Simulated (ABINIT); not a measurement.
# TaWC2 (R-3m) in ABINIT: equation of state

How stiff is TaWC2 in PBEsol, and what volume does it want? The cell is scaled to several volumes.

Everything below comes from runs of ABINIT 10.8.3 (patched build). Logs are shortened: lines on timing, memory, paths and dates and some standing lists are left out, and cuts for length are marked. The log counts tension as positive stress, the text compression.

## (1) The structure

It takes space group R-3m (No. 166, trigonal). Conventional cell: a = 3.144 Å, b = 3.144 Å, c = 15.305 Å, α = 90.00°, β = 90.00°, γ = 120.00°. Around W (site symmetry -3m) lie 6 C at 2.21 Å. Around Ta (site symmetry -3m) lie 6 C at 2.23 Å. C (site symmetry 3m) has 3 W at 2.21 Å and 3 Ta at 2.23 Å as nearest neighbours.

The cell comes from a database or a generator and needn't be the stable form of this composition.

## (2) Equation of state, PBEsol

Contents of run.abi:

```
ndtset 7
getwfk -1
scalecart1 3*0.9795861087
scalecart2 3*0.9864848297
scalecart3 3*0.9932883884
scalecart4 3*1.0000000000
scalecart5 3*1.0066227096
scalecart6 3*1.0131594038
scalecart7 3*1.0196128224

pp_dirpath "./"
pseudos "W.GGA_PBE-JTH.xml, Ta.GGA_PBE-JTH.xml, C.GGA_PBE-JTH.xml"

acell 3*1.0
rprim
     2.9703757337     1.7149472294     9.6406639719
    -2.9703757337     1.7149472294     9.6406639719
     0.0000000000    -3.4298944590     9.6406639719
ntypat 3
znucl 74 73 6
natom 4
typat 1 2 3 3
xred
     0.0000000000     0.0000000000     0.0000000000
     0.5000000000     0.5000000000     0.5000000000
     0.2509330000     0.2509330000     0.2509330000
     0.7490670000     0.7490670000     0.7490670000

ecut 19.0
pawecutdg 38.0
pawxcdev 0

kptopt 1
ngkpt 10 10 10
nshiftk 1
shiftk 0.0 0.0 0.0

ixc -116133

nband 22
occopt 3
tsmear 0.00183747

nstep 100
tolvrs 1.0e-9

iomode 3
prtwf 1
prtden 0
prteig 0
prtebands 0
```

Potentials or basis: JTH PAW PBE v2.0.

Started as:

```sh
abinit run.abi > log 2>&1
```

run.abo:

```text
.Version 10.8.3 of ABINIT
 DATASET    1 : space group R-3 m (#166); Bravais hR (rhombohedral)
================================================================================
 Values of the parameters that define the memory need for DATASET  1.
     intxc =       0    ionmov =       0      iscf =      17    lmnmax =      18
     lnmax =       6     mgfft =      40  mpssoang =       3    mqgrid =    3001
     natom =       4  nloc_mem =       2    nspden =       1   nspinor =       1
    nsppol =       1      nsym =      12    n1xccc =       1    ntypat =       3
    occopt =       3   xclevel =       2
       mpw =        1108          nfft =       64000          nkpt =         116
 PAW method is used; the additional fine FFT grid is defined by:
   mgfftf=        60    nfftf =    216000
================================================================================
================================================================================
[... 71 lines left out ...]
 DATASET    7 : space group R-3 m (#166); Bravais hR (rhombohedral)
================================================================================
 Values of the parameters that define the memory need for DATASET  7.
     intxc =       0    ionmov =       0      iscf =      17    lmnmax =      18
     lnmax =       6     mgfft =      45  mpssoang =       3    mqgrid =    3001
     natom =       4  nloc_mem =       2    nspden =       1   nspinor =       1
    nsppol =       1      nsym =      12    n1xccc =       1    ntypat =       3
    occopt =       3   xclevel =       2
       mpw =        1256          nfft =       91125          nkpt =         116
 PAW method is used; the additional fine FFT grid is defined by:
   mgfftf=        60    nfftf =    216000
================================================================================
================================================================================

--------------------------------------------------------------------------------
------------- Echo of variables that govern the present computation ------------
--------------------------------------------------------------------------------
 -outvars: echo values of preprocessed input variables --------
            acell      1.0000000000E+00  1.0000000000E+00  1.0000000000E+00 Bohr
              amu      1.83850000E+02  1.80947900E+02  1.20110000E+01
             ecut      1.90000000E+01 Hartree
           getwfk          -1
                       outvar_i_n : Printing only first  50 k-points.
              ixc     -116133
           jdtset        1    2    3    4    5    6    7
                       outvar_i_n : Printing only first  50 k-points.
         kptrlatt       10    0    0      0   10    0      0    0   10
          kptrlen1     5.81947761E+01
          kptrlen2     5.86046120E+01
          kptrlen3     5.90087945E+01
          kptrlen4     5.94075147E+01
          kptrlen5     5.98009534E+01
          kptrlen6     6.01892821E+01
          kptrlen7     6.05726637E+01
            natom           4
            nband          22
           ndtset           7
            ngfft1         40      40      40
            ngfft2         40      40      40
            ngfft3         40      40      40
            ngfft4         45      45      45
            ngfft5         45      45      45
            ngfft6         45      45      45
            ngfft7         45      45      45
          ngfftdg          60      60      60
             nkpt         116
            nstep         100
             nsym          12
           ntypat           3
                       prtocc : prtvol=0, do not print more k-points.
           occopt           3
        pawecutdg      3.80000000E+01 Hartree
         pawxcdev           0
           prtden           0
        prtebands           0
           prteig           0
            rprim1     2.9097388064E+00  1.6799384831E+00  9.4438605055E+00
                      -2.9097388064E+00  1.6799384831E+00  9.4438605055E+00
                       0.0000000000E+00 -3.3598769663E+00  9.4438605055E+00
            rprim2     2.9302305998E+00  1.6917694255E+00  9.5103687565E+00
                      -2.9302305998E+00  1.6917694255E+00  9.5103687565E+00
[... 25 lines left out ...]
                      -6.4544237798E-17 -7.7659234290E-11  1.1230332523E+01
           xangst2     0.0000000000E+00  0.0000000000E+00  0.0000000000E+00
                       0.0000000000E+00 -5.2202497183E-11  7.5490056147E+00
                      -4.5219569165E-18 -2.6198669659E-11  3.7885892518E+00
                       3.1847700471E-17 -7.8206365348E-11  1.1309421978E+01
           xangst3     0.0000000000E+00  0.0000000000E+00  0.0000000000E+00
                       3.0831080931E-17 -5.2562637578E-11  7.6010693680E+00
                      -3.5104158189E-18 -2.6379327789E-11  3.8147182795E+00
                      -2.5941086488E-16 -7.8745953848E-11  1.1387420457E+01
           xangst4     0.0000000000E+00  0.0000000000E+00  0.0000000000E+00
                       0.0000000000E+00 -5.2917809440E-11  7.6524295027E+00
                      -2.1082012596E-17 -2.6557621202E-11  3.8404941848E+00
                       2.8458891824E-16 -7.9277938927E-11  1.1464364821E+01
           xangst5     0.0000000000E+00  0.0000000000E+00  0.0000000000E+00
[... 24 lines left out ...]
                       0.0000000000E+00 -1.0000016702E-10  1.4460995958E+01
                      -3.9839229989E-17 -5.0186630628E-11  7.2574821974E+00
                       5.3779511394E-16 -1.4981359240E-10  2.1664509718E+01
            xcart5     0.0000000000E+00  0.0000000000E+00  0.0000000000E+00
                       0.0000000000E+00 -1.0066214529E-10  1.4556766935E+01
                       2.1121355310E-16 -5.0518774408E-11  7.3055463944E+00
                       1.2074842366E-16 -1.5080488042E-10  2.1807987475E+01
            xcart6     0.0000000000E+00  0.0000000000E+00  0.0000000000E+00
                       0.0000000000E+00 -1.0131623041E-10  1.4651294043E+01
                       4.6646893447E-17 -5.0846949630E-11  7.3529863362E+00
                      -4.3575031556E-16 -1.5178471043E-10  2.1949601750E+01
            xcart7     0.0000000000E+00  0.0000000000E+00  0.0000000000E+00
                       0.0000000000E+00 -1.0196110622E-10  1.4744616903E+01
                       4.2765213188E-17 -5.1170769855E-11  7.3998219068E+00
                      -2.0770920580E-16 -1.5275130366E-10  2.2089411900E+01
             xred      0.0000000000E+00  0.0000000000E+00  0.0000000000E+00
                       5.0000000000E-01  5.0000000000E-01  5.0000000000E-01
                       2.5093300000E-01  2.5093300000E-01  2.5093300000E-01
                       7.4906700000E-01  7.4906700000E-01  7.4906700000E-01
            znucl       74.00000   73.00000    6.00000

================================================================================

 chkinp: Checking input parameters for consistency, jdtset=   1.

 chkinp: Checking input parameters for consistency, jdtset=   2.
[... 36 lines left out ...]
 getcut: wavevector=  0.0000  0.0000  0.0000  ngfft=  60  60  60
         ecut(hartree)=     38.000   => boxcut(ratio)=   2.15709

--- Pseudopotential description ------------------------------------------------
- pspini: atom type   1  psp file is ./W.GGA_PBE-JTH.xml
 Pseudopotential format is: paw10
 basis_size (lnmax)=  6 (lmn_size= 18), orbitals=   0   0   1   1   2   2
 Spheres core radius: rc_sph= 2.41188978
 Shapefunction is BESSEL type: shapef(r,l)=aa(1,l)*jl(q(1,l)*r)+aa(2,l)*jl(q(2,l)*r)
 Radius for shape functions =  2.10354610
 Compensation charge density is not taken into account in XC energy/potential

- pspini: atom type   2  psp file is ./Ta.GGA_PBE-JTH.xml
 Pseudopotential format is: paw10
 basis_size (lnmax)=  6 (lmn_size= 18), orbitals=   0   0   1   1   2   2
 Spheres core radius: rc_sph= 2.41973345
 Shapefunction is SIN type: shapef(r)=[sin(pi*r/rshp)/(pi*r/rshp)]**2
 Radius for shape functions =  2.11065461
 Compensation charge density is not taken into account in XC energy/potential

- pspini: atom type   3  psp file is ./C.GGA_PBE-JTH.xml
 Pseudopotential format is: paw10
 basis_size (lnmax)=  4 (lmn_size=  8), orbitals=   0   0   1   1
 Spheres core radius: rc_sph= 1.50736703
 Shapefunction is SIN type: shapef(r)=[sin(pi*r/rshp)/(pi*r/rshp)]**2
 Radius for shape functions =  1.30052589
 Compensation charge density is not taken into account in XC energy/potential

   4.64555746E+03                                ecore*ucvol(ha*bohr**3)
--------------------------------------------------------------------------------

================================================================================

--- !BeginCycle
iteration_state: {dtset: 1, }
solver: {iscf: 17, nstep: 100, nline: 4, wfoptalg: 10, }
tolerances: {tolvrs: 1.00E-09, }
...
[... 1346 lines left out ...]
-Cartesian components of stress tensor (GPa)         [Pressure= -2.6814E+01 GPa]
- sigma(1 1)=  2.68453549E+01  sigma(3 2)=  9.87359451E-09
- sigma(2 2)=  2.68453549E+01  sigma(3 1)=  0.00000000E+00
- sigma(3 3)=  2.67499537E+01  sigma(2 1)=  0.00000000E+00

== END DATASET(S) ==============================================================
================================================================================

 -outvars: echo values of variables after computation  --------
            acell      1.0000000000E+00  1.0000000000E+00  1.0000000000E+00 Bohr
           etotal1    -1.3961582543E+02
           etotal2    -1.3961754696E+02
           etotal3    -1.3961766567E+02
           etotal4    -1.3961634446E+02
           etotal5    -1.3961371570E+02
           etotal6    -1.3960992569E+02
           etotal7    -1.3960510202E+02
            fcart1    -0.0000000000E+00 -0.0000000000E+00 -0.0000000000E+00
                      -0.0000000000E+00 -0.0000000000E+00 -0.0000000000E+00
                       1.0976336980E-19 -7.8920172018E-21  1.5423793966E-03
                      -1.0976336980E-19  7.8920172018E-21 -1.5423793966E-03
            fcart2    -1.0842021725E-19  1.9386938513E-19 -0.0000000000E+00
                      -1.0842021725E-19  1.9386938513E-19 -0.0000000000E+00
                       2.4860512904E-19 -4.8063347240E-19  1.4834557355E-03
                      -3.1764694542E-20  9.2894702145E-20 -1.4834557355E-03
            fcart3    -0.0000000000E+00 -0.0000000000E+00 -0.0000000000E+00
                      -0.0000000000E+00 -0.0000000000E+00 -0.0000000000E+00
[... 66 lines left out ...]
                       0.0000000000E+00 -5.2917809440E-11  7.6524295027E+00
                      -2.1082012596E-17 -2.6557621202E-11  3.8404941848E+00
                       2.8458891824E-16 -7.9277938927E-11  1.1464364821E+01
           xangst5     0.0000000000E+00  0.0000000000E+00  0.0000000000E+00
                       0.0000000000E+00 -5.3268113250E-11  7.7031093210E+00
                       1.1176939886E-16 -2.6733384121E-11  3.8659286625E+00
                       6.3897314007E-17 -7.9802505955E-11  1.1540289979E+01
           xangst6     0.0000000000E+00  0.0000000000E+00  0.0000000000E+00
                       0.0000000000E+00 -5.3614240190E-11  7.7531309125E+00
                       2.4684472955E-17 -2.6907046970E-11  3.8910327986E+00
                      -2.3058913648E-16 -8.0321009671E-11  1.1615229027E+01
           xangst7     0.0000000000E+00  0.0000000000E+00  0.0000000000E+00
                       0.0000000000E+00 -5.3955493776E-11  7.8025152434E+00
                       2.2630376223E-17 -2.7078405253E-11  3.9158171152E+00
                      -1.0991497813E-16 -8.0832508777E-11  1.1689213372E+01
             xred      0.0000000000E+00  0.0000000000E+00  0.0000000000E+00
                       5.0000000000E-01  5.0000000000E-01  5.0000000000E-01
                       2.5093300000E-01  2.5093300000E-01  2.5093300000E-01
                       7.4906700000E-01  7.4906700000E-01  7.4906700000E-01
 Calculation completed.
```

It took 16 min on 1 thread of Intel Xeon 6975P-C (Granite Rapids), shared host; peak memory 0.3 GiB.

What came out:

* Equilibrium volume: 10.60 Å³/atom
* Bulk modulus at fixed shape and positions: 366 GPa
* Pressure derivative of the bulk modulus: 4.3

Energy against volume, from the lowest point:
```tsv
volume (Å³/atom)	energy (meV/atom)
10.261	12.52
10.479	0.81
10.698	0.00
10.916	8.99
11.134	26.87
11.353	52.65
11.571	85.47
```

Caveat: pressures at fixed basis lie under the slope of the energies; the cell was scaled at fixed shape and fractional positions, which overstates the stiffness of a crystal with free parameters, most of all of layers and chains; the PAW data sets were made with another functional, which shifts forces and pressure a little. Spin-orbit coupling is left out, which matters for the levels of Ta, W.
